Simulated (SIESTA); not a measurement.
PdPtAu:

```
CELL_PARAMETERS angstrom
2.84952 0.00000 0.00000
-1.42476 2.46775 0.00000
0.00000 0.00000 6.98638
ATOMIC_POSITIONS crystal
Au 0.33333 0.66667 0.00295
Pt 0.66667 0.33333 0.65909
Pd 0.00000 0.00000 0.33796
```

The cell comes from a database or a generator and needn't be the stable form of this composition.

| Item | Value |
| --- | --- |
| Program | SIESTA 5.4.2 |
| Task | single point |
| Functional | PBEsol |
| Potentials or basis | PseudoDojo 0.4 standard (PBEsol files) |
| Basis | DZP (energy shift 0.003 Ry; two zetas on semicore shells) |
| Grid cutoff | 800 Ry |
| Energy shift | 0.003 Ry |
| k mesh | 11 × 11 × 4 |
| Occupations | fermi-dirac, width 0.05 eV |
| Spin | no spin polarisation |

On this cell: pressure -9.7 GPa; largest force 0.142 eV/Å; band gap on the k mesh none (metal or under the smearing width).

The same run follows on a disturbed copy (atoms moved at random, drawn with an rms of 0.05 Å):

```
CELL_PARAMETERS angstrom
2.84952 0.00000 0.00000
-1.42476 2.46775 0.00000
0.00000 0.00000 6.98638
ATOMIC_POSITIONS crystal
Au 0.34176 0.68215 0.00325
Pt 0.69410 0.34841 0.66083
Pd 0.00370 0.02021 0.34151
```

Problem. What does the disturbed cell give?

Solution. The energy (extrapolated to zero smearing) moves by +2.4 meV/atom; pressure -9.5 GPa; largest force 0.313 eV/Å; band gap on the k mesh none (metal or under the smearing width).

Forces in eV/Å, atoms in the order of the input:
```
Au   0.021  0.012  0.118
Pt  -0.121  0.018  0.177
Pd   0.100 -0.030 -0.295
```

Stress tensor (GPa, compression positive):
```
-9.54 -0.22 -0.34
-0.22 -9.65  0.14
-0.34  0.14 -9.32
```

Caveats: short orbitals over semicore shells can move pressures by several GPa; the basis of atomic orbitals isn't converged, which shifts pressures, moduli and gaps.

Cost: of two timed runs behind this (PBEsol single point; inputs of 3 atoms), the shorter needed 2 min of wall time and the longer 2.1 min, on one thread of Arm Neoverse V1. Launch command of the longer: `siesta PdPtAu.fdf > PdPtAu.out 2>&1`. The hosts were shared with other jobs.
